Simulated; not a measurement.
# ZnO: a line through a two-coordinate scan

Aim: follow the energy of ZnO (P6_3mc, No. 186; 4 atoms in the cell) along one coordinate, equal normal strain along x, y and z, with the other held at amplitude of mode 4 (91 cm⁻¹) = 0.000 Å.

Computed with an electronic-structure code (DFT PBE, scalar-relativistic, plane waves, PAW, unless a step's input says otherwise).

### Step 1. The structure to begin with

It takes space group P6_3mc (No. 186, hexagonal). Conventional cell: a = 3.279 Å, b = 3.279 Å, c = 5.293 Å, α = 90.00°, β = 90.00°, γ = 120.00°. Zn (site symmetry 3m) has 4 O at 2.00 to 2.01 Å as nearest neighbours. O (site symmetry 3m) has 4 Zn at 2.00 to 2.01 Å as nearest neighbours.

Structure file:

```xyz
4
Lattice="3.2791 0.0000 0.0000 -1.6395 2.8398 0.0000 0.0000 0.0000 5.2929" Properties=species:S:1:pos:R:3 pbc="T T T"
Zn    0.0000    1.8932    0.0078
Zn    1.6395    0.9466    2.6543
O     0.0000    1.8932    2.0146
O     1.6395    0.9466    4.6610
```

It is the result of an earlier relaxation at this level (volume 12.32 Å³/atom; gap on the mesh: 0.75 eV).

### Step 2. The scan

The energy is mapped over a normal mode and a strain (zone-centre modes of the cell shown) (x along [1 0 0], y along [1 2 0], z along [0 0 1] of the conventional cell).

- amplitude of mode 4 (91 cm⁻¹), largest displacement in the unstrained cell: 7 values from −0.256 to 0.256 Å
- equal normal strain along x, y and z: 7 values from −2.50 to 2.50 %

Nothing else is relaxed (the pattern is fixed in fractional coordinates). Energies count from the relaxed high-symmetry cell. Points are written as (first, second).

The modes come from a phonon run on the reference cell, made beforehand.

The patterns, per unit of each coordinate (Å):

```
atom      x1     y1     z1
 Zn1   1.000  0.000  0.000
 Zn2  -1.000  0.000  0.000
  O3  -0.803  0.000  0.000
  O4   0.803  0.000  0.000
```

### Step 3. Point (0.000 Å, −2.50 %)

Contents of input.yaml:

```yaml
crystal:
  lattice:
    - [3.1971096224, 0.0, 0.0]
    - [-1.5985548112, 2.7687781516, 0.0]
    - [0.0, 0.0, 5.1605501399]
  atoms:
    - { symbol: Zn, position: [0.3333333333, 0.6666666667, 0.0014808809] }
    - { symbol: Zn, position: [0.6666666667, 0.3333333333, 0.5014808809] }
    - { symbol: O, position: [0.3333333333, 0.6666666667, 0.3806191191] }
    - { symbol: O, position: [0.6666666667, 0.3333333333, 0.8806191191] }
basis:
  ecutwfc: 520.0
kpoints:
  mp_grid: { grid: [9, 9, 6] }
hamiltonian:
  xc: pbe
scf:
  occupations: { method: gaussian, width: 0.05 }
output:
  forces: true
  stress: true
  eigenvalues: true
```

Command:

```bash
> dft run input.yaml --threads 1 --pin off --max-ram 2048MiB --backend cpu --events-out ev --progress --plain --runs-dir out
```

Log (excerpt; [...] marks lines left out):

```text
Warning: RAYON_NUM_THREADS=1 ignored (pool sized by the plan → 1); use --threads N
[...]
Pseudopotentials: kind: paw
Pseudopotential: Zn, paw, valence charge 12, recommended cutoff 420 eV (normal), Zn.paw
Pseudopotential: O, paw, valence charge 6, recommended cutoff 420 eV (normal), O.paw
Functional definition: PBE
[...]
Crystal: 4 atoms, lattice volume = 45.682 Å³
Basis set: ecut = 520 eV, 1237 PW (Γ), exchange–correlation on 48×48×80 points (8 copies of the dense FFT grid, shifted against one another)
Bands: 22, of which v1, the nominal top of the filled ones, is band 18 counted from 1 (17 counted from 0)
Symmetry: 12 space group operations
Space group: P63mc (ITA 186), of the structure as read, at distance tolerance 3.6e-5 Å
k-points: 48 of 486 (time reversal used)
[...]
SCF iter   1: F=—  HF=-7773.589379 eV  |F-HF|=—  |Δ(HF+E_count)|=         —  Δρ=1.53e-3  dr2=3.12e-4  ethr=1.77e-3  ⟨swp⟩=5.8  Hψ=4950  notcnv=0
[...]
SCF iter   7: F=-7773.590513 eV  HF=-7773.590513 eV  |F-HF|=2.06e-9  |Δ(HF+E_count)|=   7.91e-8  Δρ=3.96e-6  dr2=6.74e-9  ethr=2.78e-10  ⟨swp⟩=5.6  Hψ=4687  notcnv=0
[...]
SCF converged after 7 iterations
Free energy (F): -7773.590513 eV
[...]
E sigma→0 (E₀):  -7773.590513 eV
Fermi energy:    8.290734 eV
[...]
--- Forces (eV/Å), atoms counted from 1 ---
  atom   1  Zn     0.00000000     0.00000000     0.00712478
  atom   2  Zn     0.00000000    -0.00000000     0.00712478
  atom   3  O     -0.00000000    -0.00000000    -0.00712804
  atom   4  O      0.00000000     0.00000000    -0.00712804
[...]
--- Stress (GPa, compression-positive) ---
       11.678994       0.000000      -0.000000
        0.000000      11.678994       0.000000
       -0.000000       0.000000      11.528634
  P = ⅓ Tr σ = 11.6289 GPa (116.289 kbar)
--- Band table (eV; the first three rows and the last of 48) ---
  k-point 0: bands = ["-10.5595", "-9.7729", "1.9008", "1.9418", "1.9418", "1.9919", "2.1480", "2.1480", "3.2465", "3.2465", "3.4752", "3.4752", "3.7657", "7.0236", "7.0236", "7.7564", "7.8618", "7.8618", "8.7176", "13.2635", "16.1881", "21.0116"]
[...]
```

Wall time 3.3 s (1 thread of Intel Xeon 6975P-C (Granite Rapids), shared host); peak memory 0.41 GiB.

That is 122 meV from the zero.

### Step 4. Grid point (0.000 Å, −1.67 %)

Edit input.yaml of step 3 so:

```diff
@@ -2,5 +2,5 @@
   lattice:
-    - [3.1971096224, 0.0, 0.0]
-    - [-1.5985548112, 2.7687781516, 0.0]
-    - [0.0, 0.0, 5.1605501399]
+    - [3.2243260427, 0.0, 0.0]
+    - [-1.6121630214, 2.7923482631, 0.0]
+    - [0.0, 0.0, 5.204480977]
   atoms:
```

Command:

```bash
> dft run input.yaml --threads 1 --pin off --max-ram 2048MiB --backend cpu --events-out ev --progress --plain --runs-dir out
```

Log (excerpt; [...] marks lines left out):

```text
[...]
SCF converged after 7 iterations
Free energy (F): -7773.659714 eV
[...]
E sigma→0 (E₀):  -7773.659714 eV
Fermi energy:    7.876099 eV
[...]
--- Forces (eV/Å), atoms counted from 1 ---
  atom   1  Zn     0.00000000    -0.00000000     0.00512725
  atom   2  Zn     0.00000000     0.00000000     0.00512725
  atom   3  O      0.00000000     0.00000000    -0.00514654
  atom   4  O     -0.00000000    -0.00000000    -0.00514654
[...]
--- Stress (GPa, compression-positive) ---
        7.349805      -0.000000       0.000000
       -0.000000       7.349805       0.000000
        0.000000       0.000000       7.242570
  P = ⅓ Tr σ = 7.3141 GPa (73.141 kbar)
--- Band table (eV; the first three rows and the last of 48) ---
  k-point 0: bands = ["-10.7411", "-9.9952", "1.6783", "1.6783", "1.7103", "1.7251", "1.8762", "1.8762", "2.9031", "2.9031", "3.1189", "3.1189", "3.3999", "6.6569", "6.6569", "7.3688", "7.4651", "7.4651", "8.2850", "12.7724", "15.7089", "20.4847"]
[...]
```

Run time: 3.5 s. Hardware: 1 thread of Intel Xeon 6975P-C (Granite Rapids), shared host; peak memory 0.43 GiB.

Energy on the map's scale: 53 meV.

### Step 5. Point (0.000 Å, −0.83 %)

Edit input.yaml of step 4 so:

```diff
@@ -2,5 +2,5 @@
   lattice:
-    - [3.2243260427, 0.0, 0.0]
-    - [-1.6121630214, 2.7923482631, 0.0]
-    - [0.0, 0.0, 5.204480977]
+    - [3.2518703718, 0.0, 0.0]
+    - [-1.6259351859, 2.8162023518, 0.0]
+    - [0.0, 0.0, 5.2489411013]
   atoms:
```

Command:

```bash
> dft run input.yaml --threads 1 --pin off --max-ram 2048MiB --backend cpu --events-out ev --progress --plain --runs-dir out
```

Log (excerpt; [...] marks lines left out):

```text
Warning: RAYON_NUM_THREADS=1 ignored (pool sized by the plan → 1); use --threads N
[...]
[... 4 set-up lines as earlier in the session ...]
[...]
Crystal: 4 atoms, lattice volume = 48.069 Å³
Basis set: ecut = 520 eV, 1291 PW (Γ), exchange–correlation on 50×50×80 points (8 copies of the dense FFT grid, shifted against one another)
Bands: 22, of which v1, the nominal top of the filled ones, is band 18 counted from 1 (17 counted from 0)
[... 2 set-up lines as earlier in the session ...]
k-points: 48 of 486 (time reversal used)
[...]
SCF converged after 7 iterations
Free energy (F): -7773.699972 eV
[...]
E sigma→0 (E₀):  -7773.699972 eV
Fermi energy:    7.471481 eV
[...]
--- Forces (eV/Å), atoms counted from 1 ---
  atom   1  Zn     0.00000000    -0.00000000     0.00341598
  atom   2  Zn     0.00000000     0.00000000     0.00341598
  atom   3  O      0.00000000     0.00000000    -0.00344152
  atom   4  O      0.00000000    -0.00000000    -0.00344152
[...]
--- Stress (GPa, compression-positive) ---
        3.445885       0.000000      -0.000000
       -0.000000       3.445885      -0.000000
       -0.000000      -0.000000       3.380104
  P = ⅓ Tr σ = 3.4240 GPa (34.240 kbar)
--- Band table (eV; the first three rows and the last of 48) ---
  k-point 0: bands = ["-10.9197", "-10.2131", "1.4166", "1.4166", "1.4600", "1.5232", "1.6062", "1.6062", "2.5640", "2.5640", "2.7674", "2.7674", "3.0407", "6.3000", "6.3000", "6.9911", "7.0787", "7.0787", "7.8620", "12.2904", "15.2392", "19.9668"]
[...]
```

Run time: 3.5 s. Hardware: 1 thread of Intel Xeon 6975P-C (Granite Rapids), shared host; peak memory 0.42 GiB.

On the map this point reads 13 meV.

### Step 6. Point (0.000 Å, 0.83 %)

Edit input.yaml of step 5 so:

```diff
@@ -2,5 +2,5 @@
   lattice:
-    - [3.2518703718, 0.0, 0.0]
-    - [-1.6259351859, 2.8162023518, 0.0]
-    - [0.0, 0.0, 5.2489411013]
+    - [3.3063032125, 0.0, 0.0]
+    - [-1.6531516063, 2.8633425747, 0.0]
+    - [0.0, 0.0, 5.3368027755]
   atoms:
```

Command:

```bash
> dft run input.yaml --threads 1 --pin off --max-ram 2048MiB --backend cpu --events-out ev --progress --plain --runs-dir out
```

Log (excerpt; [...] marks lines left out):

```text
[...]
SCF converged after 7 iterations
Free energy (F): -7773.700770 eV
[...]
E sigma→0 (E₀):  -7773.700770 eV
Fermi energy:    6.714209 eV
[...]
--- Forces (eV/Å), atoms counted from 1 ---
  atom   1  Zn    -0.00000000     0.00000000     0.00084360
  atom   2  Zn     0.00000000    -0.00000000     0.00084360
  atom   3  O      0.00000000    -0.00000000    -0.00087222
  atom   4  O     -0.00000000     0.00000000    -0.00087222
[...]
--- Stress (GPa, compression-positive) ---
       -3.030799       0.000000       0.000000
        0.000000      -3.030799      -0.000000
        0.000000       0.000000      -3.021526
  P = ⅓ Tr σ = -3.0277 GPa (-30.277 kbar)
--- Band table (eV; the first three rows and the last of 48) ---
  k-point 0: bands = ["-11.2583", "-10.6241", "0.9131", "0.9131", "0.9501", "1.0866", "1.0866", "1.1675", "1.9177", "1.9177", "2.0986", "2.0986", "2.3632", "5.6348", "5.6348", "6.2860", "6.3581", "6.3581", "7.0679", "11.3808", "14.3540", "18.9868"]
[...]
```

Run time: 3.3 s. Hardware: 1 thread of Intel Xeon 6975P-C (Granite Rapids), shared host; peak memory 0.43 GiB.

On the map this point reads 12 meV.

### Step 7. The run at (0.000 Å, 1.67 %)

Edit input.yaml of step 6 so:

```diff
@@ -2,5 +2,5 @@
   lattice:
-    - [3.3063032125, 0.0, 0.0]
-    - [-1.6531516063, 2.8633425747, 0.0]
-    - [0.0, 0.0, 5.3368027755]
+    - [3.3338475416, 0.0, 0.0]
+    - [-1.6669237708, 2.8871966634, 0.0]
+    - [0.0, 0.0, 5.3812628998]
   atoms:
@@ -22 +22,5 @@
   eigenvalues: true
+  write_density: true
+  write_potential: true
+  elf: true
+  volumetric_format: npy
```

Command:

```bash
> dft run input.yaml --threads 1 --pin off --max-ram 2048MiB --backend cpu --events-out ev --progress --plain --runs-dir out
```

Log:

```text
[... 31 lines left out ...]
SCF 1 converged in 6 iterations: F = -7773.665648 eV  dr2 = 5.72e-8
SCF converged after 6 iterations
Free energy (F): -7773.665648 eV
Harris-Foulkes:  -7773.665647 eV  (|F-HF|=2.38e-7)
Internal energy: -7773.665648 eV  (E = F + TS)
E sigma→0 (E₀):  -7773.665648 eV
Fermi energy:    6.351342 eV
--- Per-component energies (eV) ---
  E_band       = 30.865762
  E_kinetic    = 606.906666
  E_local      = -4130.497275  (includes V_loc(G=0)·N_el)
  E_nonlocal   = 1336.460399
  E_hartree    = 1693.852177
  E_xc         = -418.146352
  E_vxc        = -287.386706  (∫ρ·V_xc dr)
  E_paw        = -3981.774267  (= ΣΔE_a)
  E_vpaw       = -882.325139  (= ΣTr[D̂ρ^β])
  E_aug_tail   = 0.001605  (compensation charges beyond the density's cutoff)
  E_ewald      = -2880.468600
  E_smearing   = -0.000000  (= −TS)
  E_closure    = -0.000000  (closes the sum)
  Σ components = -7773.665648   (vs F -7773.665648, Δ=0.00e0)
--- Forces (eV/Å), atoms counted from 1 ---
  atom   1  Zn     0.00000000     0.00000000    -0.00011318
  atom   2  Zn     0.00000000    -0.00000000    -0.00011318
  atom   3  O      0.00000000     0.00000000     0.00007032
  atom   4  O     -0.00000000     0.00000000     0.00007032
  max |Σ_I F_I| component: 8.57e-5 eV/Å
--- Stress (GPa, compression-positive) ---
       -5.761266       0.000000      -0.000000
        0.000000      -5.761266       0.000000
       -0.000000       0.000000      -5.717457
  P = ⅓ Tr σ = -5.7467 GPa (-57.467 kbar)
--- Band table (eV; the first three rows and the last of 48) ---
  k-point 0: bands = ["-11.4229", "-10.8228", "0.6645", "0.6645", "0.6985", "0.8301", "0.8301", "0.9928", "1.6019", "1.6019", "1.7724", "1.7724", "2.0371", "5.3173", "5.3173", "5.9490", "6.0139", "6.0139", "6.6862", "10.9411", "13.9268", "18.5118"]
  k-point 1: bands = ["-11.3844", "-10.8648", "0.6636", "0.6706", "0.6706", "0.8135", "0.8135", "0.8253", "1.6174", "1.6174", "1.7656", "1.7656", "2.3746", "5.3650", "5.3650", "5.3758", "5.9684", "5.9684", "7.3372", "10.7184", "14.1326", "18.5198"]
  k-point 2: bands = ["-11.2782", "-10.9782", "0.5899", "0.6225", "0.6908", "0.6908", "0.7727", "0.7727", "1.6570", "1.6570", "1.7432", "1.7432", "3.0530", "4.5984", "5.4947", "5.4947", "5.8432", "5.8432", "8.3017", "10.1173", "14.7383", "17.0975"]
  k-point 47: bands = ["-10.7054", "-10.7054", "0.7364", "0.7364", "0.8971", "0.8971", "1.3400", "1.3400", "1.6135", "1.6135", "2.0346", "2.0346", "2.4845", "2.4845", "3.5833", "3.5833", "4.9228", "4.9228", "13.5292", "13.5292", "13.8949", "13.8949"]
```

Run time: 4 s. Hardware: 1 thread of Intel Xeon 6975P-C (Granite Rapids), shared host; peak memory 0.43 GiB.

Density in a lattice plane of the grid's cell (edges 3.33 and 5.38 Å, at 0.333 of the third edge), which holds Zn and O.

Ten even steps from '0' (0.04 e/Å³) to '9' (34.80 e/Å³):
```
00000000011000
00000000111100
00000000111100
00000000010000
00000000000000
00000000000000
00000000000000
00000000000000
00000000254100
00000000498200
00000000244100
00000000000000
00000000000000
00000000000000
00000000000000
00000000000000
00000000000000
00000000000000
00000000000000
00000000000000
```
Columns run along the first of these edges and rows up along the second, over one cell in 14 and 20 even steps from the bottom left corner. Atoms in the plane (fractional): Zn at (0.67, 0.50), O at (0.67, 0.88).

ELF in the same plane.

Ten even steps from ' ' (0.00) to '@' (0.80):
```
::........--##@@@@%%@@@@@@**
--........==%%@@%%++++@@@@##
--......::++%%@@%%++**@@@@##
--..    ..==##@@@@@@@@@@@@**
::      ..::++##@@@@@@%%##==
..        ..::----====--::::
..        ..................
................      ......
....::::........        ....
..::==--::....          ....
::==**++==::..          ....
--++****++::......    ......
--++****++--......::::......
--==++++==::................
::------::....            ..
............                
..........                  
..............::::----::....
....::::....::++**####**==::
....::....::++%%@@@@@@@@##--
```
Columns run along the first of these edges and rows up along the second, over one cell in 14 and 20 even steps from the bottom left corner. Atoms in the plane (fractional): Zn at (0.67, 0.50), O at (0.67, 0.88).

Both are smooth fields of the valence electrons: close to the nuclei they are not physical.

The highest ELF values outside the cores: 0.83 in the shell around O, 0.7 Å from O.

On the map this point reads 47 meV.

### Step 8. Grid point (0.000 Å, 2.50 %)

Edit input.yaml of step 7 so:

```diff
@@ -2,5 +2,5 @@
   lattice:
-    - [3.3338475416, 0.0, 0.0]
-    - [-1.6669237708, 2.8871966634, 0.0]
-    - [0.0, 0.0, 5.3812628998]
+    - [3.361063962, 0.0, 0.0]
+    - [-1.680531981, 2.9107667748, 0.0]
+    - [0.0, 0.0, 5.4251937369]
   atoms:
@@ -22,5 +22 @@
   eigenvalues: true
-  write_density: true
-  write_potential: true
-  elf: true
-  volumetric_format: npy
```

Command:

```bash
> dft run input.yaml --threads 1 --pin off --max-ram 2048MiB --backend cpu --events-out ev --progress --plain --runs-dir out
```

Log (excerpt; [...] marks lines left out):

```text
Warning: RAYON_NUM_THREADS=1 ignored (pool sized by the plan → 1); use --threads N
[...]
[... 4 set-up lines as earlier in the session ...]
[...]
Crystal: 4 atoms, lattice volume = 53.076 Å³
Basis set: ecut = 520 eV, 1413 PW (Γ), exchange–correlation on 50×50×90 points (8 copies of the dense FFT grid, shifted against one another)
Bands: 22, of which v1, the nominal top of the filled ones, is band 18 counted from 1 (17 counted from 0)
[... 1 set-up line as earlier in the session ...]
Space group: P63mc (ITA 186), of the structure as read, at distance tolerance 3.8e-5 Å
k-points: 48 of 486 (time reversal used)
[...]
SCF converged after 6 iterations
Free energy (F): -7773.610095 eV
[...]
E sigma→0 (E₀):  -7773.610095 eV
Fermi energy:    6.005678 eV
[...]
--- Forces (eV/Å), atoms counted from 1 ---
  atom   1  Zn     0.00000000    -0.00000000    -0.00084728
  atom   2  Zn    -0.00000000     0.00000000    -0.00084728
  atom   3  O      0.00000000     0.00000000     0.00081487
  atom   4  O      0.00000000    -0.00000000     0.00081487
[...]
--- Stress (GPa, compression-positive) ---
       -8.142926       0.000000       0.000000
        0.000000      -8.142926       0.000000
        0.000000       0.000000      -8.067231
  P = ⅓ Tr σ = -8.1177 GPa (-81.177 kbar)
--- Band table (eV; the first three rows and the last of 48) ---
  k-point 0: bands = ["-11.5813", "-11.0133", "0.4234", "0.4234", "0.4545", "0.5813", "0.5813", "0.8221", "1.2978", "1.2978", "1.4586", "1.4586", "1.7275", "5.0159", "5.0159", "5.6287", "5.6870", "5.6870", "6.3217", "10.5195", "13.5176", "18.0557"]
[...]
```

Run time: 3.3 s. Hardware: 1 thread of Intel Xeon 6975P-C (Granite Rapids), shared host; peak memory 0.43 GiB.

On the map this point reads 103 meV.

### Step 9. The line in numbers

```
equal normal strain along x, y and z (%)  step  energy (meV)  slope (meV per %)  pressure (GPa)  band gap on the k-mesh (eV)  largest force on an atom (eV/Å)
                                   −2.50     3           122               −102            11.6                         0.86                            0.007
                                   −1.67     4            53                −65             7.3                         0.82                            0.005
                                   −0.83     5            13                −31             3.4                         0.78                            0.003
                                    0.00     –             0                  0             0.0                         0.75                            0.002
                                    0.83     6            12                 28            −3.0                         0.71                            0.001
                                    1.67     7            47                 55            −5.7                         0.67                            0.000
                                    2.50     8           103                 79            −8.1                         0.64                            0.001
```

Energies count from the relaxed high-symmetry cell. Rows without a step come from runs not printed here or follow by symmetry. Slopes come from the forces (and the stress, where the cell changes), not from differences of energies.

The lowest point of the line is at 0.00 %, 0 meV from the zero. Energies and slopes round the minimum, fitted together, put the minimum at 0.000 %, with a curvature of about 36 meV per %². The highest point computed, at −2.50 %, lies 122 meV above the lowest. This is one cut through a surface in two coordinates; it holds the lowest point sampled, which need not be a minimum.

The gaps are Kohn-Sham values of a semilocal functional, not quasiparticle or optical gaps. Such gaps usually fall short of the measured ones.
